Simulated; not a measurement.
# MnNiO3: a trial structure relaxed, part 2 of 3

Aim: relax MnNiO3 from this start, structure listed in a database for this formula (R-3, No. 148), and see where it ends.

DFT PBE, scalar-relativistic, plane waves, PAW. The steps go on from the part before.

## (3) A loose first relaxation

Input file input.yaml:

```yaml
crystal:
  lattice:
    - [2.4549767645, 1.4173814958, 4.5270045754]
    - [-2.4549767645, 1.4173814958, 4.5270045754]
    - [0.0, -2.8347629916, 4.5270045754]
  atoms:
    - { symbol: Mn, position: [0.15711607, 0.15711607, 0.15711607], spin: 2.76 }
    - { symbol: Mn, position: [0.84288393, 0.84288393, 0.84288393], spin: 2.76 }
    - { symbol: Ni, position: [0.35272129, 0.35272129, 0.35272129], spin: 1.66 }
    - { symbol: Ni, position: [0.64727871, 0.64727871, 0.64727871], spin: 1.66 }
    - { symbol: O, position: [0.22897412, 0.9459582, 0.5609324], spin: 0.17 }
    - { symbol: O, position: [0.5609324, 0.22897412, 0.9459582], spin: 0.17 }
    - { symbol: O, position: [0.9459582, 0.5609324, 0.22897412], spin: 0.17 }
    - { symbol: O, position: [0.77102588, 0.0540418, 0.4390676], spin: 0.17 }
    - { symbol: O, position: [0.0540418, 0.4390676, 0.77102588], spin: 0.17 }
    - { symbol: O, position: [0.4390676, 0.77102588, 0.0540418], spin: 0.17 }
basis:
  ecutwfc: 420
kpoints:
  mp_grid: { grid: [6, 6, 6] }
hamiltonian:
  xc: pbe
scf:
  occupations: { method: gaussian, width: 0.1 }
  lower_state_search: "off"
output:
  forces: true
  stress: true
  eigenvalues: true
  populations: true
magnetization:
  spin_polarized: true
relax:
  adjacent_minimum: "off"
  f_tol: 0.04
  max_steps: 70
  cell: { stress_tol: 0.4 }
```

Command:

```
> dft run input.yaml --threads 1 --pin off --max-ram 2560MiB --backend cpu --events-out ev --progress --plain --runs-dir out
```

Standard output:

```text
Warning: RAYON_NUM_THREADS=1 ignored (pool sized by the plan → 1); use --threads N
Engine: dft, aarch64-unknown-linux-gnu
Pseudopotentials: kind: paw
Pseudopotential: Mn, paw, valence charge 15, recommended cutoff 420 eV (normal), Mn.paw
Pseudopotential: Ni, paw, valence charge 18, recommended cutoff 420 eV (normal), Ni.paw
Pseudopotential: O, paw, valence charge 6, recommended cutoff 420 eV (normal), O.paw
Functional definition: PBE
  parameter kappa = 0.804
  parameter beta = 0.06672455060314922
  exchange = pbe_x(kappa = kappa, mu = beta*pi^2/3)
  correlation = pbe_c(beta = beta)
Crystal: 10 atoms, lattice volume = 94.514 Å³
Basis set: ecut = 420 eV, 1839 PW (Γ), exchange–correlation on 72×72×72 points (8 copies of the dense FFT grid, shifted against one another)
Bands: 68, of which v1, the nominal top of the filled ones, is band 51 counted from 1 (50 counted from 0)
Symmetry: 6 space group operations
Space group: R-3 (ITA 148), of the structure as read, at distance tolerance 4.6e-5 Å
Magnetic group: BNS 148.17 (UNI 1247), of the structure as read, at distance tolerance 4.6e-5 Å
k-points: 40 of 216
Non-local potential: Mn, projectors of the file, l = 0: 3, l = 1: 2, l = 2: 3, l = 3: 1
Non-local potential: Ni, projectors of the file, l = 0: 3, l = 1: 2, l = 2: 3, l = 3: 1
Non-local potential: O, projectors of the file, l = 0: 2, l = 1: 2, l = 2: 1
PAW form: soft (Blöchl's): semilocal exchange-correlation on the pseudo side does not see the compensation charge
PAW one-centre angular grid: Mn, 590 points (default); XC on 64 Gauss nodes
PAW one-centre angular grid: Ni, 590 points (default); XC on 64 Gauss nodes
PAW one-centre angular grid: O, 110 points (default); XC on 64 Gauss nodes
Initial density: superposition of atomic densities (chi_scale 0.1, normalization cell, long waves kept (reshape's long-wave potential 0.01 eV rms))
Starting moments: Σ|m| = 9.86 μB on 10 of 10 sites
Initial wavefunctions: pseudopotential atomic-orbital guess
Functional: x = pbe(κ = 0.804, μ = 0.2195149727645171), c = pbe(β = 0.06672455060314922)
SCF iter   1: F=—  HF=-22889.534822 eV  |F-HF|=—  |Δ(HF+E_count)|=         —  Δρ=2.81e-1 (↑1.22e-1 ↓2.81e-1)  dr2=1.20e2  dr2_m=9.34e0  M=4.353 μB ∫|m|=4.433 μB  β_m=0.30  ethr=3.10e-3  ⟨swp⟩=5.3  Hψ=17679  notcnv=0  defer=53
preconditioner: auto → Kerker (q_TF=auto, 2.763 Å⁻¹)  [metal: Δε(μ)=0.003 eV  Ē_g=12.082 eV  σ=0.100 eV  W_gap=0.02  n_scr=32 (ndim 8)  ℏωp=32.0 eV  f_vac=0.004  D(μ)=10.82/eV (n_scr^D=156)]
spin=Collinear: Kerker preconditioning applied to the charge; magnetization (m = ρ↑ − ρ↓) channel mixes plain (no charge-response kernel on spin).
SCF iter   2: F=—  HF=-22880.499442 eV  |F-HF|=—  |Δ(HF+E_count)|=    9.04e0  Δρ=8.59e-2 (↑7.30e-2 ↓8.59e-2)  dr2=1.41e1  dr2_m=6.36e-1  M=7.646 μB ∫|m|=7.681 μB  β_m=0.30  ethr=3.10e-3  ⟨swp⟩=4.0  Hψ=13079  notcnv=0  defer=626
SCF iter   3: F=—  HF=-22878.958122 eV  |F-HF|=—  |Δ(HF+E_count)|=    1.54e0  Δρ=3.76e-2 (↑3.52e-2 ↓3.76e-2)  dr2=1.71e0  dr2_m=3.05e-1  M=7.570 μB ∫|m|=7.615 μB  β_m=0.30  ethr=3.10e-3  ⟨swp⟩=3.1  Hψ=10776  notcnv=0  defer=630
SCF iter   4: F=—  HF=-22879.050808 eV  |F-HF|=—  |Δ(HF+E_count)|=   9.27e-2  Δρ=3.45e-2 (↑2.13e-2 ↓3.45e-2)  dr2=1.63e0  dr2_m=2.23e-1  M=7.659 μB ∫|m|=7.704 μB  β_m=0.30  ethr=1.67e-3  ⟨swp⟩=2.1  Hψ=7697  notcnv=0  defer=630
SCF iter   5: F=—  HF=-22879.379071 eV  |F-HF|=—  |Δ(HF+E_count)|=   3.28e-1  Δρ=3.20e-2 (↑3.20e-2 ↓2.38e-2)  dr2=2.85e0  dr2_m=6.42e-2  M=7.547 μB ∫|m|=7.605 μB  β_m=0.30  ethr=1.60e-3  ⟨swp⟩=3.0  Hψ=9205  notcnv=0  defer=631
SCF iter   6: F=—  HF=-22879.285564 eV  |F-HF|=—  |Δ(HF+E_count)|=   9.35e-2  Δρ=3.60e-2 (↑1.80e-2 ↓3.60e-2)  dr2=7.19e-1  dr2_m=5.04e-1  M=8.584 μB ∫|m|=8.622 μB  β_m=1.00  ethr=1.60e-3  ⟨swp⟩=3.2  Hψ=8411  notcnv=0  defer=631
SCF iter   7: F=—  HF=-22879.208832 eV  |F-HF|=—  |Δ(HF+E_count)|=   7.67e-2  Δρ=1.25e-2 (↑9.15e-3 ↓1.25e-2)  dr2=7.29e-2  dr2_m=8.69e-2  M=9.065 μB ∫|m|=9.112 μB  β_m=1.00  ethr=7.05e-4  ⟨swp⟩=2.8  Hψ=9088  notcnv=0  defer=630
SCF iter   8: F=—  HF=-22879.269280 eV  |F-HF|=—  |Δ(HF+E_count)|=   6.04e-2  Δρ=8.35e-3 (↑8.35e-3 ↓6.87e-3)  dr2=3.32e-2  dr2_m=4.14e-2  M=9.397 μB ∫|m|=9.445 μB  β_m=0.30  ethr=7.14e-5  ⟨swp⟩=1.5  Hψ=6702  notcnv=0  defer=630
Mixer restart at iter 8: flushing history
spin-set hold released at iteration 8 (site moments contracting): the magnetisation degrees of freedom join the quasi-Newton model from the next iteration; the mixer history was flushed
SCF iter   9: F=—  HF=-22879.407265 eV  |F-HF|=—  |Δ(HF+E_count)|=   1.38e-1  Δρ=1.04e-2 (↑1.04e-2 ↓9.62e-3)  dr2=7.76e-3  dr2_m=8.31e-2  M=9.609 μB ∫|m|=9.656 μB  β_m=0.65  ethr=3.25e-5  ⟨swp⟩=2.2  Hψ=7017  notcnv=0  defer=630
SCF iter  10: F=—  HF=-22879.590228 eV  |F-HF|=—  |Δ(HF+E_count)|=   1.83e-1  Δρ=1.05e-2 (↑1.05e-2 ↓8.50e-3)  dr2=5.74e-2  dr2_m=6.48e-2  M=9.936 μB ∫|m|=9.990 μB  β_m=0.33  ethr=7.61e-6  ⟨swp⟩=2.0  Hψ=9610  notcnv=0  defer=630
SCF iter  11: F=—  HF=-22879.621866 eV  |F-HF|=—  |Δ(HF+E_count)|=   3.16e-2  Δρ=4.85e-3 (↑2.54e-3 ↓4.85e-3)  dr2=1.94e-2  dr2_m=7.31e-3  M=9.989 μB ∫|m|=10.053 μB  β_m=0.59  ethr=7.61e-6  ⟨swp⟩=2.0  Hψ=9894  notcnv=0  defer=630
SCF iter  12: F=—  HF=-22879.622495 eV  |F-HF|=—  |Δ(HF+E_count)|=   6.28e-4  Δρ=1.24e-3 (↑1.14e-3 ↓1.24e-3)  dr2=2.79e-3  dr2_m=1.38e-4  M=9.994 μB ∫|m|=10.062 μB  β_m=0.49  ethr=7.61e-6  ⟨swp⟩=2.3  Hψ=9811  notcnv=0  defer=630
SCF iter  13: F=—  HF=-22879.622064 eV  |F-HF|=—  |Δ(HF+E_count)|=   4.31e-4  Δρ=4.89e-4 (↑3.59e-4 ↓4.89e-4)  dr2=2.85e-4  dr2_m=8.20e-5  M=9.994 μB ∫|m|=10.063 μB  β_m=0.70  ethr=2.74e-6  ⟨swp⟩=2.6  Hψ=7942  notcnv=0  defer=630
SCF iter  14: F=—  HF=-22879.622150 eV  |F-HF|=—  |Δ(HF+E_count)|=   8.56e-5  Δρ=1.21e-4 (↑1.21e-4 ↓1.09e-4)  dr2=3.92e-5  dr2_m=2.94e-6  M=9.994 μB ∫|m|=10.063 μB  β_m=0.85  ethr=2.79e-7  ⟨swp⟩=2.2  Hψ=6502  notcnv=0  defer=630
SCF iter  15: F=—  HF=-22879.622168 eV  |F-HF|=—  |Δ(HF+E_count)|=   1.88e-5  Δρ=1.43e-4 (↑4.27e-5 ↓1.43e-4)  dr2=2.56e-5  dr2_m=3.73e-6  M=9.994 μB ∫|m|=10.064 μB  β_m=0.93  ethr=3.85e-8  ⟨swp⟩=2.0  Hψ=6922  notcnv=0  defer=630
SCF iter  16: F=—  HF=-22879.622171 eV  |F-HF|=—  |Δ(HF+E_count)|=   2.79e-6  Δρ=2.70e-5 (↑1.70e-5 ↓2.70e-5)  dr2=2.17e-6  dr2_m=6.43e-8  M=9.994 μB ∫|m|=10.064 μB  β_m=0.96  ethr=2.51e-8  ⟨swp⟩=2.0  Hψ=6859  notcnv=0  defer=630
SCF iter  17: F=—  HF=-22879.622172 eV  |F-HF|=—  |Δ(HF+E_count)|=   4.86e-7  Δρ=1.80e-5 (↑1.38e-5 ↓1.80e-5)  dr2=8.86e-7  dr2_m=4.49e-8  M=9.994 μB ∫|m|=10.064 μB  β_m=0.90  ethr=2.13e-9  ⟨swp⟩=2.1  Hψ=6486  notcnv=0  defer=630
SCF iter  18: F=-22879.622172 eV  HF=-22879.622172 eV  |F-HF|=3.50e-8  |Δ(HF+E_count)|=   4.48e-8  Δρ=5.74e-6 (↑4.14e-6 ↓5.74e-6)  dr2=8.18e-8  dr2_m=2.89e-9  M=9.994 μB ∫|m|=10.064 μB  ethr=9.80e-11  ⟨swp⟩=9.8  Hψ=26003  notcnv=0
SCF 1 converged in 18 iterations: F = -22879.622172 eV  dr2 = 8.18e-8
relax step   1: F+E_penalty+E_count = -22879.62217168 eV  Δ(F+E_penalty+E_count) = +0.000e0 eV  max|allowed force component| = 1.701e-1 eV/Å  Δτ_max = 0.0000 Å  P = +5.682 GPa  Ω = 94.514 Å³  (18 SCF iters, dr2 threshold 1.00e-7 eV, accepted)
[... 17 lines left out ...]
relax step   2: F+E_penalty+E_count = -22879.65120468 eV  Δ(F+E_penalty+E_count) = -2.903e-2 eV  max|allowed force component| = 8.349e-2 eV/Å  Δτ_max = 0.0052 Å  P = +2.514 GPa  Ω = 95.705 Å³  energy of the carried Pulay correction = -6.027e-3 eV  (8 SCF iters, dr2 threshold 1.00e-6 eV, accepted)
[... 13 lines left out ...]
relax step   3: F+E_penalty+E_count = -22879.65538069 eV  Δ(F+E_penalty+E_count) = -4.176e-3 eV  max|allowed force component| = 1.262e-2 eV/Å  Δτ_max = 0.0034 Å  P = +0.106 GPa  Ω = 96.665 Å³  energy of the carried Pulay correction = -1.083e-2 eV  (8 SCF iters, dr2 threshold 1.00e-6 eV, accepted)
[... 12 lines left out ...]
relax step   4: F+E_penalty+E_count = -22879.66764080 eV  Δ(F+E_penalty+E_count) = -1.226e-2 eV  max|allowed force component| = 1.284e-2 eV/Å  Δτ_max = 0.0000 Å  P = +0.312 GPa  Ω = 96.665 Å³  stress off target by 3.45e-1 GPa  SCF on the basis re-selected at this cell (its energy is not comparable with the rows above)  (7 SCF iters)
basis re-selected at this cell: Δ(F+E_penalty+E_count) = -1.226e-2 eV, ΔP = +0.207 GPa vs the last step (what re-selecting the basis moved, of the pressure what is left beyond the Pulay correction that the steps carried, after the strain that the cell walked since its last selection, with what the two solves' SCF thresholds leave and, on support functions, any second-order correction that the steps lacked; it is no measure of the basis error at this ecutwfc). This SCF's stress stands 3.45e-1 GPa from its target on what of the cell is left free (relax.cell.stress_tol is 4.00e-1 GPa) and its largest allowed force component is 1.28e-2 eV/Å (relax.f_tol is 4.00e-2 eV/Å): within both
SCF converged after 7 iterations
Magnetization: 9.9982 μB (55.9991 up, 46.0009 down)
Absolute magnetization: 10.0841 μB (∫|ρ↑−ρ↓|, with the PAW one-centre terms)
Spin contamination: 0.0748 ħ² per cell (⟨S²⟩ above its minimum at these occupations)
Per-site moments (μB) at R_I (Å): [(2.550431584702012, 0.789231618420647), (2.550431584702012, 0.7892316184206473), (1.50769298513877, 0.8271078147382618), (1.5076929851387701, 0.827107814738262), (0.1477021786199659, 0.7892316184206473), (0.14770217861996598, 0.7892316184206473), (0.14770217861996568, 0.7892316184206476), (0.14770217861996537, 0.789231618420647), (0.14770217861996546, 0.789231618420647), (0.1477021786199659, 0.789231618420647)]
Free energy (F): -22879.667641 eV
Harris-Foulkes:  -22879.667641 eV  (|F-HF|=5.42e-10)
Internal energy: -22879.667280 eV  (E = F + TS)
E sigma→0 (E₀):  -22879.667460 eV
Entropy (-TS):   -0.000361 eV (-0.036 meV/atom)
Fermi energy:    11.575524 eV
--- Per-component energies (eV) ---
  E_band       = -1345.470785
  E_kinetic    = 2196.988825
  E_local      = -14347.541450  (includes V_loc(G=0)·N_el)
  E_nonlocal   = 2047.635247
  E_hartree    = 5834.311257
  E_xc         = -832.294358
  E_vxc        = -1064.976528  (∫ρ·V_xc dr)
  E_paw        = -6801.384998  (= ΣΔE_a)
  E_vpaw       = -1846.216936  (= ΣTr[D̂ρ^β])
  E_aug_tail   = 0.015715  (compensation charges beyond the density's cutoff)
  E_ewald      = -10977.397518
  E_smearing   = -0.000361  (= −TS)
  E_closure    = -0.000000  (closes the sum)
  Σ components = -22879.667641   (vs F -22879.667641, Δ=0.00e0)
--- Forces (eV/Å), atoms counted from 1 ---
  atom   1  Mn     0.00000000    -0.00000000     0.00551873
  atom   2  Mn     0.00000000     0.00000000    -0.00551873
  atom   3  Ni    -0.00000000     0.00000000     0.00061439
  atom   4  Ni     0.00000000    -0.00000000    -0.00061439
  atom   5  O      0.00255998     0.01283892     0.01152695
  atom   6  O     -0.01239882    -0.00420245     0.01152695
  atom   7  O      0.00983884    -0.00863647     0.01152695
  atom   8  O     -0.00255998    -0.01283892    -0.01152695
  atom   9  O     -0.00983884     0.00863647    -0.01152695
  atom  10  O      0.01239882     0.00420245    -0.01152695
  max |Σ_I F_I| component: 1.04e-17 eV/Å
--- Stress (GPa, compression-positive) ---
        0.344593       0.000003      -0.000000
       -0.000003       0.344593      -0.000000
       -0.000000       0.000000       0.247201
  P = ⅓ Tr σ = 0.3121 GPa (3.121 kbar)
--- Band table (eV; the first three rows and the last of 80) ---
  k-point 0 ↑: bands = ["-93.0505", "-93.0488", "-70.5046", "-70.4920", "-53.4557", "-53.4539", "-53.4114", "-53.4114", "-53.3990", "-53.3990", "-39.2538", "-39.2538", "-39.1850", "-39.1850", "-39.1712", "-39.1522", "-8.5149", "-6.8061", "-6.8031", "-6.8031", "-6.7579", "-6.7579", "3.8449", "4.9250", "4.9416", "4.9416", "4.9571", "4.9571", "5.7051", "5.7051", "6.1307", "6.1307", "6.1508", "7.0022", "7.6424", "7.6424", "7.7346", "8.6127", "8.6127", "8.7489", "8.8084", "8.8084", "8.9517", "9.2475", "9.2475", "9.2957", "9.4089", "9.4089", "10.1863", "10.1863", "10.3152", "10.4227", "10.7288", "10.7288", "10.9877", "10.9877", "13.1218", "13.1218", "13.5463", "13.5463", "16.0614", "19.8109", "21.8897", "22.5347", "22.6339", "22.6339", "23.0040", "24.0236"]
[... 3 lines left out ...]
--- Relaxed structure (3 steps of the walk, 3 accepted, 1 SCFs on fresh bases) ---
  F+E_penalty+E_count = -22879.66764080 eV   max|allowed force component| = 1.284e-2 eV/Å   (the final SCF, on the basis selected at the relaxed cell)
  cell:  # Å, volume = 96.6646 Å³
    - [2.4756229089242017, 1.4293015528793922, 4.553106092129486]
    - [-2.4756229089242017, 1.4293015528793922, 4.553106092129486]
    - [-5.0860344455645e-18, -2.8586031057587844, 4.553106092129486]
  atoms:
    - { symbol: Mn, position: [0.15751232246692654, 0.15751232246692654, 0.15751232246692654] }
    - { symbol: Mn, position: [0.8424876775330734, 0.8424876775330734, 0.8424876775330734] }
    - { symbol: Ni, position: [0.3521415404674094, 0.3521415404674094, 0.3521415404674094] }
    - { symbol: Ni, position: [0.6478584595325908, 0.6478584595325908, 0.6478584595325908] }
    - { symbol: O, position: [0.23027098584598343, 0.944116210161448, 0.5617410248758551] }
    - { symbol: O, position: [0.5617410248758551, 0.23027098584598338, 0.944116210161448] }
    - { symbol: O, position: [0.944116210161448, 0.5617410248758551, 0.23027098584598343] }
    - { symbol: O, position: [0.7697290141540167, 0.05588378983855197, 0.43825897512414497] }
    - { symbol: O, position: [0.05588378983855197, 0.4382589751241449, 0.7697290141540167] }
    - { symbol: O, position: [0.4382589751241449, 0.7697290141540167, 0.05588378983855197] }
--- Löwdin populations: 10 sites ---
  site symbol       q [e]    m [muB]
     0     Mn     13.6505     2.8741
     1     Mn     13.6505     2.8741
     2     Ni     16.8237     1.4909
     3     Ni     16.8237     1.4909
     4      O      6.7726     0.2042
     5      O      6.7726     0.2042
     6      O      6.7726     0.2042
     7      O      6.7726     0.2042
     8      O      6.7726     0.2042
     9      O      6.7726     0.2042
  spilling = 0.004078 (of n_electrons = 102.000000)
```

Wall time 2.4 min (1 thread of Arm Neoverse V2, shared host); peak memory 0.67 GiB.

The steps of the relaxation:

| step | energy from step 1 (eV/cell) | largest force component (eV/Å) | pressure (GPa) | volume (Å³) |
| --- | --- | --- | --- | --- |
| 1 | 0.0000 | 0.1701 | 5.68 | 94.51 |
| 2 | -0.0290 | 0.0835 | 2.51 | 95.70 |
| 3 | -0.0332 | 0.0126 | 0.11 | 96.66 |
| 4 | -0.0455 | 0.0128 | 0.31 | 96.66 |

Step 1 is the start. Step 4 repeats the geometry before it on a plane-wave basis chosen anew for that cell, so its energy need not be comparable with the rows above.

Lengths and angles in the start's conventional setting:

|  | before | after | change |
| --- | --- | --- | --- |
| a (Å) | 4.910 | 4.951 | +0.8 % |
| b (Å) | 4.910 | 4.951 | +0.8 % |
| c (Å) | 13.581 | 13.659 | +0.6 % |
| volume (Å³/atom) | 9.45 | 9.67 | +2.3 % |
| shortest distance (Å) | 1.895 | 1.913 | +1.0 % |
| space group (0.01 Å) | R-3 | R-3 | same |

The run keeps the 6 symmetry operations of the start, so it could not have lowered the symmetry.

Per atom:

```
atom  moment in the atom's sphere (μB)  Löwdin electrons
 Mn1                              2.55             13.65
 Mn2                              2.55             13.65
 Ni3                              1.51             16.82
 Ni4                              1.51             16.82
  O5                              0.15              6.77
  O6                              0.15              6.77
  O7                              0.15              6.77
  O8                              0.15              6.77
  O9                              0.15              6.77
 O10                              0.15              6.77
```

The Löwdin counts miss 0.42 of the 102 electrons, which the atomic orbitals do not span, so they are no charges.

(Continued in part 3 of 3.)
